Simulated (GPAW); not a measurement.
**YIn in GPAW: convergence with smearing width (eV)**

YIn:

```
In Y
1.0
     3.54244    0.00000    0.00000
     0.00000    3.54244    0.00000
     0.00000    0.00000    4.19496
In Y
1 1
Direct
  0.50000 0.50000 0.50000
  0.00000 0.00000 0.00000
```

The cell comes from a database or a generator and needn't be the stable form of this composition.

```yaml
Program: GPAW 26.7.0
Task: convergence study
Functional: LDA
Potentials_or_basis: the program's PAW data sets (release 1.2.1) made for this functional
Cutoff: 600 eV
Basis: pw
k_mesh: 6 × 6 × 5
Occupations: marzari-vanderbilt, width 0.5 eV
Spin: no spin polarisation
```

These are the settings of the first run; the series varies smearing width (eV), with any setting tied to it.

Hardware: 1 thread of Intel(R) Xeon(R) Platinum 8488C (Sapphire Rapids) (shared host).

```tsv
smearing width (eV)	energy less the tightest run, at zero smearing (meV/atom)	pressure (GPa)	SCF cycles	CPU time (s)	peak memory (GiB)
0.5	-10.19	-4.45	9	14	0.16
0.3	-2.75	-4.62	9	14	0.17
0.2	-1.80	-4.70	9	14	0.17
0.15	-1.64	-4.72	9	14	0.17
0.1	-0.92	-4.75	9	14	0.17
0.05	-0.09	-4.80	9	14	0.17
0.025	-0.01	-4.81	9	14	0.17
0.01	0.00	-4.81	10	14	0.17
```

Against the tightest run, the energy stays within 1 meV/atom from 0.1 on; the pressure stays within 0.1 GPa from 0.15 on. Narrower smearing needs a denser k mesh, so at a fixed mesh the narrowest width isn't the most accurate. The tightest run that finished is the yardstick and may itself not be fully converged.

Caveat, for the tightest run too: this smearing can pin the Fermi level at a band edge.
